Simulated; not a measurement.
# Li5Ti3: one candidate of a structure search, part 3 of 3

The task: take a trial cell of Li5Ti3 to zero force and stress.

DFT PBE, scalar-relativistic, plane waves, PAW. The steps go on from the part before.

## (4) Relaxation on the finer mesh

The end of the coarse run is made exact in the group found at a tolerance of 0.06 Å and reduced to its primitive cell.

input.yaml reads:

```yaml
crystal:
  lattice:
    - [-3.2134650621, 3.2134650621, 3.2134650621]
    - [3.2134650621, -3.2134650621, 3.2134650621]
    - [3.2134650621, 3.2134650621, -3.2134650621]
  atoms:
    - { symbol: Li, position: [0.0, 0.0, 0.0] }
    - { symbol: Li, position: [0.0, 0.0, 0.5] }
    - { symbol: Li, position: [0.0, 0.5, 0.0] }
    - { symbol: Li, position: [0.5, 0.0, 0.0] }
    - { symbol: Li, position: [0.5, 0.5, 0.5] }
    - { symbol: Ti, position: [0.0, 0.5, 0.5] }
    - { symbol: Ti, position: [0.5, 0.5, 0.0] }
    - { symbol: Ti, position: [0.5, 0.0, 0.5] }
basis:
  ecutwfc: 420
kpoints:
  mp_grid: { grid: [8, 8, 8] }
hamiltonian:
  xc: pbe
scf:
  occupations: { method: gaussian, width: 0.1 }
output:
  forces: true
  stress: true
  eigenvalues: true
  write_density: true
  write_potential: true
  elf: true
  volumetric_format: npy
relax:
  adjacent_minimum: "off"
  f_tol: 0.01
  max_steps: 80
  cell: { stress_tol: 0.05 }
```

The run is started by

```console
$ dft run input.yaml --threads 1 --pin off --max-ram 2048MiB --backend cpu --events-out ev --progress --plain --runs-dir out
```

Output:

```text
Warning: RAYON_NUM_THREADS=1 ignored (pool sized by the plan → 1); use --threads N
Engine: dft, x86_64-unknown-linux-gnu
Pseudopotentials: kind: paw
Pseudopotential: Li, paw, valence charge 3, recommended cutoff 420 eV (normal), Li.paw
Pseudopotential: Ti, paw, valence charge 12, recommended cutoff 420 eV (normal), Ti.paw
Functional definition: PBE
  parameter kappa = 0.804
  parameter beta = 0.06672455060314922
  exchange = pbe_x(kappa = kappa, mu = beta*pi^2/3)
  correlation = pbe_c(beta = beta)
Crystal: 8 atoms, lattice volume = 132.734 Å³
Basis set: ecut = 420 eV, 2587 PW (Γ), exchange–correlation on 80×80×80 points (8 copies of the dense FFT grid, shifted against one another)
Bands: 34, of which v1, the nominal top of the filled ones, is band 26 counted from 1 (25 counted from 0)
Symmetry: 48 space group operations
Space group: Im-3m (ITA 229), of the structure as read, at distance tolerance 5.1e-5 Å
k-points: 29 of 512
Non-local potential: Li, projectors of the file, l = 0: 3, l = 1: 2, l = 2: 1
Non-local potential: Ti, projectors of the file, l = 0: 3, l = 1: 2, l = 2: 3, l = 3: 1
PAW form: soft (Blöchl's): semilocal exchange-correlation on the pseudo side does not see the compensation charge
PAW one-centre angular grid: Li, 110 points (default); XC on 64 Gauss nodes
PAW one-centre angular grid: Ti, 590 points (default); XC on 64 Gauss nodes
Initial density: superposition of atomic densities (neutral atoms: chi_scale 0, normalization atom), corrected by the library's trained network
Initial wavefunctions: pseudopotential atomic-orbital guess
Functional: x = pbe(κ = 0.804, μ = 0.2195149727645171), c = pbe(β = 0.06672455060314922)
SCF iter   1: F=—  HF=-8518.471343 eV  |F-HF|=—  |Δ(HF+E_count)|=         —  Δρ=7.89e-3  dr2=3.89e-2  ethr=1.77e-3  ⟨swp⟩=5.7  Hψ=3877  notcnv=0
preconditioner: auto → Kerker (q_TF=auto, 2.326 Å⁻¹)  [metal: Δε(μ)=0.008 eV  Ē_g=2.067 eV  σ=0.100 eV  W_gap=0.05  n_scr=18 (ndim 8)  ℏωp=13.3 eV  f_vac=0.000  D(μ)=9.67/eV (n_scr^D=86)]
SCF iter   2: F=—  HF=-8518.462049 eV  |F-HF|=—  |Δ(HF+E_count)|=   9.29e-3  Δρ=2.63e-3  dr2=3.11e-3  ethr=7.62e-5  ⟨swp⟩=1.0  Hψ=1218  notcnv=0
SCF iter   3: F=—  HF=-8518.462518 eV  |F-HF|=—  |Δ(HF+E_count)|=   4.69e-4  Δρ=1.01e-3  dr2=4.82e-4  ethr=6.10e-6  ⟨swp⟩=2.0  Hψ=1044  notcnv=0
SCF iter   4: F=—  HF=-8518.462764 eV  |F-HF|=—  |Δ(HF+E_count)|=   2.46e-4  Δρ=9.04e-5  dr2=8.03e-6  ethr=9.44e-7  ⟨swp⟩=1.9  Hψ=1051  notcnv=0
SCF iter   5: F=—  HF=-8518.462742 eV  |F-HF|=—  |Δ(HF+E_count)|=   2.22e-5  Δρ=1.60e-5  dr2=2.48e-7  ethr=1.57e-8  ⟨swp⟩=2.0  Hψ=1173  notcnv=0
SCF iter   6: F=-8518.462742 eV  HF=-8518.462742 eV  |F-HF|=2.16e-8  |Δ(HF+E_count)|=   1.31e-7  Δρ=5.17e-6  dr2=4.40e-8  ethr=1.96e-10  ⟨swp⟩=10.5  Hψ=5461  notcnv=0
SCF 1 converged in 6 iterations: F = -8518.462742 eV  dr2 = 4.40e-8
relax step   1: F+E_penalty+E_count = -8518.46274220 eV  Δ(F+E_penalty+E_count) = +0.000e0 eV  max|allowed force component| = 1.247e-28 eV/Å  Δτ_max = 0.0000 Å  P = +0.143 GPa  Ω = 132.734 Å³  (6 SCF iters, dr2 threshold 1.00e-7 eV, accepted)
Crystal: 8 atoms, lattice volume = 133.471 Å³
Initial density: handed on by an earlier stage of this run
Initial wavefunctions: those handed on with the density
iter 1 solved again at ethr=4.30e-7 eV; its pass at ethr=3.10e-3 eV (dr2=2.19e-4 eV) is discarded
SCF iter   1: F=—  HF=-8518.462918 eV  |F-HF|=—  |Δ(HF+E_count)|=         —  Δρ=3.89e-4  dr2=3.29e-4  ethr=4.30e-7  ⟨swp⟩=2.0  Hψ=4320  notcnv=0
preconditioner: auto → Kerker (q_TF=auto, 2.324 Å⁻¹)  [metal: Δε(μ)=0.016 eV  Ē_g=2.049 eV  σ=0.100 eV  W_gap=0.09  n_scr=18 (ndim 8)  ℏωp=13.3 eV  f_vac=0.000  D(μ)=10.61/eV (n_scr^D=134)]
SCF iter   2: F=—  HF=-8518.462866 eV  |F-HF|=—  |Δ(HF+E_count)|=   5.14e-5  Δρ=1.03e-4  dr2=2.26e-5  ethr=4.30e-7  ⟨swp⟩=2.0  Hψ=1180  notcnv=0
SCF iter   3: F=—  HF=-8518.462833 eV  |F-HF|=—  |Δ(HF+E_count)|=   3.32e-5  Δρ=3.61e-5  dr2=1.75e-6  ethr=4.44e-8  ⟨swp⟩=2.0  Hψ=1173  notcnv=0
SCF iter   4: F=—  HF=-8518.462833 eV  |F-HF|=—  |Δ(HF+E_count)|=   1.27e-7  Δρ=1.03e-5  dr2=1.35e-7  ethr=3.42e-9  ⟨swp⟩=2.0  Hψ=1184  notcnv=0
iter 5 did not close the SCF: its close was put off for the readings that it lacked (scf_convergence_deferred on its scf_iter line)
SCF iter   5: F=-8518.462833 eV  HF=-8518.462833 eV  |F-HF|=5.64e-10  |Δ(HF+E_count)|=   2.30e-9  Δρ=2.69e-6  dr2=5.02e-9  ethr=2.64e-10  ⟨swp⟩=2.0  Hψ=1132  notcnv=0
SCF iter   6: F=-8518.462833 eV  HF=-8518.462833 eV  |F-HF|=4.71e-10  |Δ(HF+E_count)|=   1.38e-9  Δρ=8.60e-7  dr2=1.04e-9  ethr=9.84e-12  ⟨swp⟩=4.1  Hψ=4946  notcnv=0
SCF 2 converged in 6 iterations: F = -8518.462833 eV  dr2 = 1.04e-9
relax step   2: F+E_penalty+E_count = -8518.46283334 eV  Δ(F+E_penalty+E_count) = -9.114e-5 eV  max|allowed force component| = 1.230e-28 eV/Å  Δτ_max = 0.0000 Å  P = -0.091 GPa  Ω = 133.471 Å³  energy of the carried Pulay correction = -2.685e-5 eV  (6 SCF iters, dr2 threshold 5.11e-8 eV, accepted)
Crystal: 8 atoms, lattice volume = 133.183 Å³
iter 1 solved again at ethr=6.38e-8 eV; its pass at ethr=3.10e-3 eV (dr2=3.25e-5 eV) is discarded
SCF iter   1: F=—  HF=-8518.462966 eV  |F-HF|=—  |Δ(HF+E_count)|=         —  Δρ=1.49e-4  dr2=4.82e-5  ethr=6.38e-8  ⟨swp⟩=2.0  Hψ=4271  notcnv=0
preconditioner: auto → Kerker (q_TF=auto, 2.325 Å⁻¹)  [metal: Δε(μ)=0.014 eV  Ē_g=2.057 eV  σ=0.100 eV  W_gap=0.08  n_scr=18 (ndim 8)  ℏωp=13.3 eV  f_vac=0.000  D(μ)=10.53/eV (n_scr^D=134)]
SCF iter   2: F=—  HF=-8518.462935 eV  |F-HF|=—  |Δ(HF+E_count)|=   3.05e-5  Δρ=3.96e-5  dr2=3.31e-6  ethr=6.38e-8  ⟨swp⟩=2.0  Hψ=1180  notcnv=0
SCF iter   3: F=—  HF=-8518.462926 eV  |F-HF|=—  |Δ(HF+E_count)|=   9.65e-6  Δρ=1.39e-5  dr2=2.55e-7  ethr=6.49e-9  ⟨swp⟩=2.0  Hψ=1173  notcnv=0
iter 4 did not close the SCF: its close was put off for the readings that it lacked (scf_convergence_deferred on its scf_iter line)
SCF iter   4: F=-8518.462926 eV  HF=-8518.462926 eV  |F-HF|=6.00e-9  |Δ(HF+E_count)|=   1.68e-8  Δρ=3.93e-6  dr2=2.03e-8  ethr=4.99e-10  ⟨swp⟩=2.0  Hψ=1184  notcnv=0
iter 5 did not close the SCF: its close was put off for the readings that it lacked (scf_convergence_deferred on its scf_iter line)
SCF iter   5: F=-8518.462926 eV  HF=-8518.462926 eV  |F-HF|=6.91e-11  |Δ(HF+E_count)|=  1.38e-10  Δρ=1.02e-6  dr2=7.14e-10  ethr=3.98e-11  ⟨swp⟩=2.0  Hψ=1142  notcnv=0
SCF iter   6: F=-8518.462926 eV  HF=-8518.462926 eV  |F-HF|=6.55e-11  |Δ(HF+E_count)|=  1.82e-10  Δρ=3.24e-7  dr2=1.41e-10  ethr=1.40e-12  ⟨swp⟩=3.8  Hψ=4390  notcnv=0
SCF 3 converged in 6 iterations: F = -8518.462926 eV  dr2 = 1.41e-10
relax step   3: F+E_penalty+E_count = -8518.46292559 eV  Δ(F+E_penalty+E_count) = -9.224e-5 eV  max|allowed force component| = 1.225e-28 eV/Å  Δτ_max = 0.0000 Å  P = -0.000 GPa  Ω = 133.183 Å³  energy of the carried Pulay correction = -1.640e-5 eV  (6 SCF iters, dr2 threshold 2.06e-8 eV, accepted)
Initial wavefunctions: pseudopotential atomic-orbital guess (no wavefunctions were taken with the density)
iter 1 solved again at ethr=2.55e-8 eV; its pass at ethr=3.10e-3 eV (dr2=1.30e-5 eV) is discarded
SCF iter   1: F=—  HF=-8518.462970 eV  |F-HF|=—  |Δ(HF+E_count)|=         —  Δρ=2.12e-5  dr2=1.35e-8  ethr=2.55e-8  ⟨swp⟩=3.2  Hψ=6222  notcnv=0
preconditioner: auto → Kerker (q_TF=auto, 2.325 Å⁻¹)  [metal: Δε(μ)=0.014 eV  Ē_g=2.056 eV  σ=0.100 eV  W_gap=0.08  n_scr=18 (ndim 8)  ℏωp=13.3 eV  f_vac=0.000  D(μ)=10.55/eV (n_scr^D=134)]
SCF iter   2: F=—  HF=-8518.462942 eV  |F-HF|=—  |Δ(HF+E_count)|=   2.71e-5  Δρ=1.07e-5  dr2=3.51e-9  ethr=2.66e-11  ⟨swp⟩=2.0  Hψ=1742  notcnv=0
SCF iter   3: F=—  HF=-8518.462943 eV  |F-HF|=—  |Δ(HF+E_count)|=   6.72e-7  Δρ=8.77e-7  dr2=2.56e-10  ethr=6.88e-12  ⟨swp⟩=2.0  Hψ=1618  notcnv=0
iter 4 did not close the SCF: its close was put off for the readings that it lacked (scf_convergence_deferred on its scf_iter line)
SCF iter   4: F=-8518.462943 eV  HF=-8518.462943 eV  |F-HF|=7.28e-12  |Δ(HF+E_count)|=   3.46e-9  Δρ=1.17e-7  dr2=2.68e-11  ethr=1.00e-12  ⟨swp⟩=1.0  Hψ=986  notcnv=0
iter 5 did not close the SCF: its close was put off for the readings that it lacked (scf_convergence_deferred on its scf_iter line)
SCF iter   5: F=-8518.462943 eV  HF=-8518.462943 eV  |F-HF|=7.28e-12  |Δ(HF+E_count)|=  1.82e-11  Δρ=5.87e-8  dr2=1.10e-11  ethr=1.00e-12  ⟨swp⟩=1.0  Hψ=986  notcnv=0
iter 6 did not close the SCF: its close was put off for the readings that it lacked (scf_convergence_deferred on its scf_iter line)
SCF iter   6: F=-8518.462943 eV  HF=-8518.462943 eV  |F-HF|=0.00e0  |Δ(HF+E_count)|=    0.00e0  Δρ=1.32e-8  dr2=7.37e-13  ethr=1.00e-12  ⟨swp⟩=1.0  Hψ=986  notcnv=0
iter 7 did not close the SCF: its close was put off for the readings that it lacked (scf_convergence_deferred on its scf_iter line)
SCF iter   7: F=-8518.462943 eV  HF=-8518.462943 eV  |F-HF|=1.82e-12  |Δ(HF+E_count)|=    0.00e0  Δρ=5.62e-9  dr2=1.14e-13  ethr=1.00e-12  ⟨swp⟩=1.0  Hψ=986  notcnv=0
SCF iter   8: F=-8518.462943 eV  HF=-8518.462943 eV  |F-HF|=3.64e-12  |Δ(HF+E_count)|=  3.64e-12  Δρ=2.54e-9  dr2=1.56e-14  ethr=1.00e-12  ⟨swp⟩=2.5  Hψ=2824  notcnv=0
SCF 4 converged in 8 iterations: F = -8518.462943 eV  dr2 = 1.56e-14
relax step   4: F+E_penalty+E_count = -8518.46294308 eV  Δ(F+E_penalty+E_count) = -1.750e-5 eV  max|allowed force component| = 1.205e-28 eV/Å  Δτ_max = 0.0000 Å  P = -0.001 GPa  Ω = 133.183 Å³  stress off target by 6.99e-4 GPa  SCF on the basis re-selected at this cell (its energy is not comparable with the rows above)  (8 SCF iters)
basis re-selected at this cell: Δ(F+E_penalty+E_count) = -1.750e-5 eV, ΔP = -0.000 GPa vs the last step (what re-selecting the basis moved, of the pressure what is left beyond the Pulay correction that the steps carried, after the strain that the cell walked since its last selection, with what the two solves' SCF thresholds leave and, on support functions, any second-order correction that the steps lacked; it is no measure of the basis error at this ecutwfc). This SCF's stress stands 6.99e-4 GPa from its target on what of the cell is left free (relax.cell.stress_tol is 5.00e-2 GPa) and its largest allowed force component is 1.21e-28 eV/Å (relax.f_tol is 1.00e-2 eV/Å): within both
SCF converged after 8 iterations
Free energy (F): -8518.462943 eV
Harris-Foulkes:  -8518.462943 eV  (|F-HF|=3.64e-12)
Internal energy: -8518.410216 eV  (E = F + TS)
E sigma→0 (E₀):  -8518.436580 eV
Entropy (-TS):   -0.052727 eV (-6.591 meV/atom)
Fermi energy:    5.936998 eV
--- Per-component energies (eV) ---
  E_band       = -1106.180815
  E_kinetic    = 919.927577
  E_local      = -4011.345221  (includes V_loc(G=0)·N_el)
  E_nonlocal   = -136.188521
  E_hartree    = 1562.326075
  E_xc         = -340.151770
  E_vxc        = -427.006879  (∫ρ·V_xc dr)
  E_paw        = -3248.618648  (= ΣΔE_a)
  E_vpaw       = -576.220315  (= ΣTr[D̂ρ^β])
  E_aug_tail   = 0.000394  (compensation charges beyond the density's cutoff)
  E_ewald      = -3264.360102
  E_smearing   = -0.052727  (= −TS)
  E_closure    = -0.000000  (closes the sum)
  Σ components = -8518.462943   (vs F -8518.462943, Δ=0.00e0)
--- Forces (eV/Å), atoms counted from 1 ---
  atom   1  Li    -0.00000000     0.00000000     0.00000000
  atom   2  Li     0.00000000     0.00000000    -0.00000000
  atom   3  Li     0.00000000    -0.00000000     0.00000000
  atom   4  Li     0.00000000    -0.00000000    -0.00000000
  atom   5  Li     0.00000000     0.00000000     0.00000000
  atom   6  Ti     0.00000000    -0.00000000    -0.00000000
  atom   7  Ti     0.00000000    -0.00000000    -0.00000000
  atom   8  Ti     0.00000000     0.00000000    -0.00000000
  max |Σ_I F_I| component: 3.94e-28 eV/Å
--- Stress (GPa, compression-positive) ---
       -0.000699       0.000000       0.000000
        0.000000      -0.000699       0.000000
       -0.000000       0.000000      -0.000699
  P = ⅓ Tr σ = -0.0007 GPa (-0.007 kbar)
--- Band table (eV; the first three rows and the last of 29) ---
  k-point 0: bands = ["-51.0670", "-51.0497", "-51.0497", "-39.5361", "-38.8869", "-38.8796", "-38.8796", "-38.8796", "-27.3738", "-27.3738", "-27.3738", "-27.3340", "-27.3340", "-27.3340", "-27.2051", "-27.2051", "-27.2051", "1.4286", "5.2234", "5.2234", "5.2234", "5.5167", "5.5167", "5.8509", "6.5821", "6.5821", "6.5821", "6.6900", "6.6900", "6.6900", "7.0718", "7.0718", "7.2351", "7.2351"]
  k-point 1: bands = ["-51.0664", "-51.0503", "-51.0497", "-39.5361", "-38.8867", "-38.8799", "-38.8796", "-38.8796", "-27.3739", "-27.3737", "-27.3736", "-27.3339", "-27.3291", "-27.3291", "-27.2100", "-27.2100", "-27.2051", "1.5272", "5.1379", "5.1675", "5.2469", "5.4378", "5.4902", "5.7656", "6.1215", "6.3916", "6.5040", "6.5468", "6.5515", "6.6237", "7.2513", "7.2834", "7.3734", "7.3866"]
  k-point 2: bands = ["-51.0647", "-51.0519", "-51.0497", "-39.5360", "-38.8860", "-38.8808", "-38.8796", "-38.8796", "-27.3740", "-27.3734", "-27.3732", "-27.3337", "-27.3152", "-27.3150", "-27.2241", "-27.2238", "-27.2052", "1.8182", "4.5759", "5.0487", "5.2625", "5.3173", "5.3716", "5.7344", "5.8294", "6.1848", "6.2009", "6.3679", "6.4943", "6.6651", "7.3029", "7.3268", "7.5087", "7.5473"]
  k-point 28: bands = ["-51.0610", "-51.0610", "-51.0442", "-39.5356", "-38.8840", "-38.8840", "-38.8840", "-38.8756", "-27.3750", "-27.3750", "-27.3750", "-27.3305", "-27.3305", "-27.3305", "-27.2052", "-27.2052", "-27.2052", "3.3179", "3.3179", "3.8327", "5.1668", "5.1668", "5.1668", "5.2258", "5.2258", "5.2258", "5.8929", "6.8878", "6.8878", "6.8878", "6.9636", "6.9636", "7.6770", "7.6770"]
--- Relaxed structure (3 steps of the walk, 3 accepted, 1 SCFs on fresh bases) ---
  F+E_penalty+E_count = -8518.46294308 eV   max|allowed force component| = 1.205e-28 eV/Å   (the final SCF, on the basis selected at the relaxed cell)
  cell:  # Å, volume = 133.1835 Å³
    - [-3.217091829969968, 3.217091829969968, 3.217091829969968]
    - [3.217091829969968, -3.217091829969968, 3.217091829969968]
    - [3.217091829969968, 3.217091829969968, -3.217091829969968]
  atoms:
    - { symbol: Li, position: [-9.071908155583689e-37, 3.8979940842834047e-35, 2.191890066862231e-35] }
    - { symbol: Li, position: [0.0, 0.0, 0.49999999999999994] }
    - { symbol: Li, position: [0.0, 0.49999999999999994, 0.0] }
    - { symbol: Li, position: [0.49999999999999994, 0.0, 0.0] }
    - { symbol: Li, position: [0.49999999999999994, 0.49999999999999994, 0.49999999999999994] }
    - { symbol: Ti, position: [1.3663042642109385e-35, 0.49999999999999994, 0.49999999999999994] }
    - { symbol: Ti, position: [0.49999999999999994, 0.49999999999999994, -5.466302939375264e-36] }
    - { symbol: Ti, position: [0.49999999999999994, -3.1907259176727495e-37, 0.49999999999999994] }
```

Run time: 23 s. Hardware: 1 thread of Intel Xeon Platinum 8488C (Sapphire Rapids), shared host; peak memory 0.52 GiB.

The steps of the relaxation:

```
step  E - E(step 1) (eV/cell)  largest force component (eV/Å)  pressure (GPa)  volume (Å³)
   1                   0.0000                          0.0000            0.14       132.73
   2                  -0.0001                          0.0000           -0.09       133.47
   3                  -0.0002                          0.0000            0.00       133.18
   4                  -0.0002                          0.0000            0.00       133.18
```

Step 1 is the start. Step 4 repeats the geometry before it on a plane-wave basis chosen anew for that cell, so its energy need not be comparable with the rows above.

Lengths and angles in the start's conventional setting:

|  | before | after | change |
| --- | --- | --- | --- |
| a (Å) | 6.427 | 6.434 | +0.1 % |
| b (Å) | 6.427 | 6.434 | +0.1 % |
| c (Å) | 6.427 | 6.434 | +0.1 % |
| volume (Å³/atom) | 16.59 | 16.65 | +0.3 % |
| shortest distance (Å) | 2.783 | 2.786 | +0.1 % |
| space group (0.01 Å) | Im-3m | Im-3m | same |

Forces and stress were held to the start's 48 operations: a distortion of lower symmetry was not tested.

The maps below are laid out on this run's own conventional cell (a, b, c = 6.434, 6.434, 6.434 Å).

Density in a lattice plane of the grid's cell (edges 6.43 and 6.43 Å, at 0.000 of the third edge), which holds Li and Ti.

Ten even steps from '0' (0.07 e/Å³) to '9' (10.25 e/Å³):
```
420000000036863000000002
000000000002220000000000
000000000000000000000000
000000000000000000000000
000000000000000000000000
000000000000000000000000
000000000000000000000000
220000000002220000000002
863000000036863000000036
984000000048984000000048
863000000036863000000036
220000000002220000000002
000000000000000000000000
000000000000000000000000
000000000000000000000000
000000000000000000000000
000000000000000000000000
000000000002220000000000
420000000036863000000002
950000000048984000000005
```
Columns run along the first of these edges and rows up along the second, over one cell in 24 and 20 even steps from the bottom left corner. Atoms in the plane (fractional): Li at (0.00, 0.00), Ti at (0.50, 0.00), Ti at (0.00, 0.50), Ti at (0.50, 0.50).

ELF in the same plane.

Ten even steps from ' ' (0.00) to '@' (0.97):
```
@@##..  ::==--....--**++--++**--....--==::  ..##
..    ..==++==::....--++**++--....::==++==..    
  ..::==++****++--......::......--++****++==::..
----==++**####**++==--::::::--==++**####**++==--
----==++**########**++==--==++**########**++==--
......--++**####**==--::::::--==**####**++--....
::......--++****--::....::....::--****++--......
**++--....==++==::..--++**++--..::==++==....--++
--++**--..::==::..--**++--++**--..::==::..--**++
  ::**==..::--::..==**::  ::**==..::--::..==**::
--++**--..::==::..--**++--++**--..::==::..--**++
**++--....==++==::..--++**++--..::==++==....--++
::......--++****--::....::....::--****++--......
......--++**####**==--::::::--==**####**++--....
----==++**########**++==--==++**########**++==--
----==++**####**++==--::::::--==++**####**++==--
  ..::==++****++--......::......--++****++==::..
..    ..==++==::....--++**++--....::==++==..    
@@##..  ::==--....--**++--++**--....--==::  ..##
@@@@==  ..----....==**::  ::**==....----..  ==@@
```
Columns run along the first of these edges and rows up along the second, over one cell in 24 and 20 even steps from the bottom left corner. Atoms in the plane (fractional): Li at (0.00, 0.00), Ti at (0.50, 0.00), Ti at (0.00, 0.50), Ti at (0.50, 0.50).

Both are smooth fields of the valence electrons: close to the nuclei they are not physical.

Maxima of ELF outside the ion cores: 0.73 on the Li–Li line, 1.6 Å from Li.

## (5) Summary of results

What follows sums up all 3 parts. Changes of volume or cell count from the first structure of part 1.

| quantity | value |
| --- | --- |
| symmetry at the end (tolerance 0.05 Å) | space group Im-3m (No. 229) |
| conventional cell | a = 6.434 Å, b = 6.434 Å, c = 6.434 Å, α = 90.00°, β = 90.00°, γ = 90.00° |
| volume | 16.65 Å³/atom |
| energy over the elements | +0.50 eV/atom |
| gap on the mesh | none (metal) |

The space group Im-3m (No. 229) is kept, and the volume per atom grows by 39.1 % from the first guess. With a positive formation energy it can't be a ground state. No finished test with a distortion of lower symmetry is shown, so the end may be a saddle point.
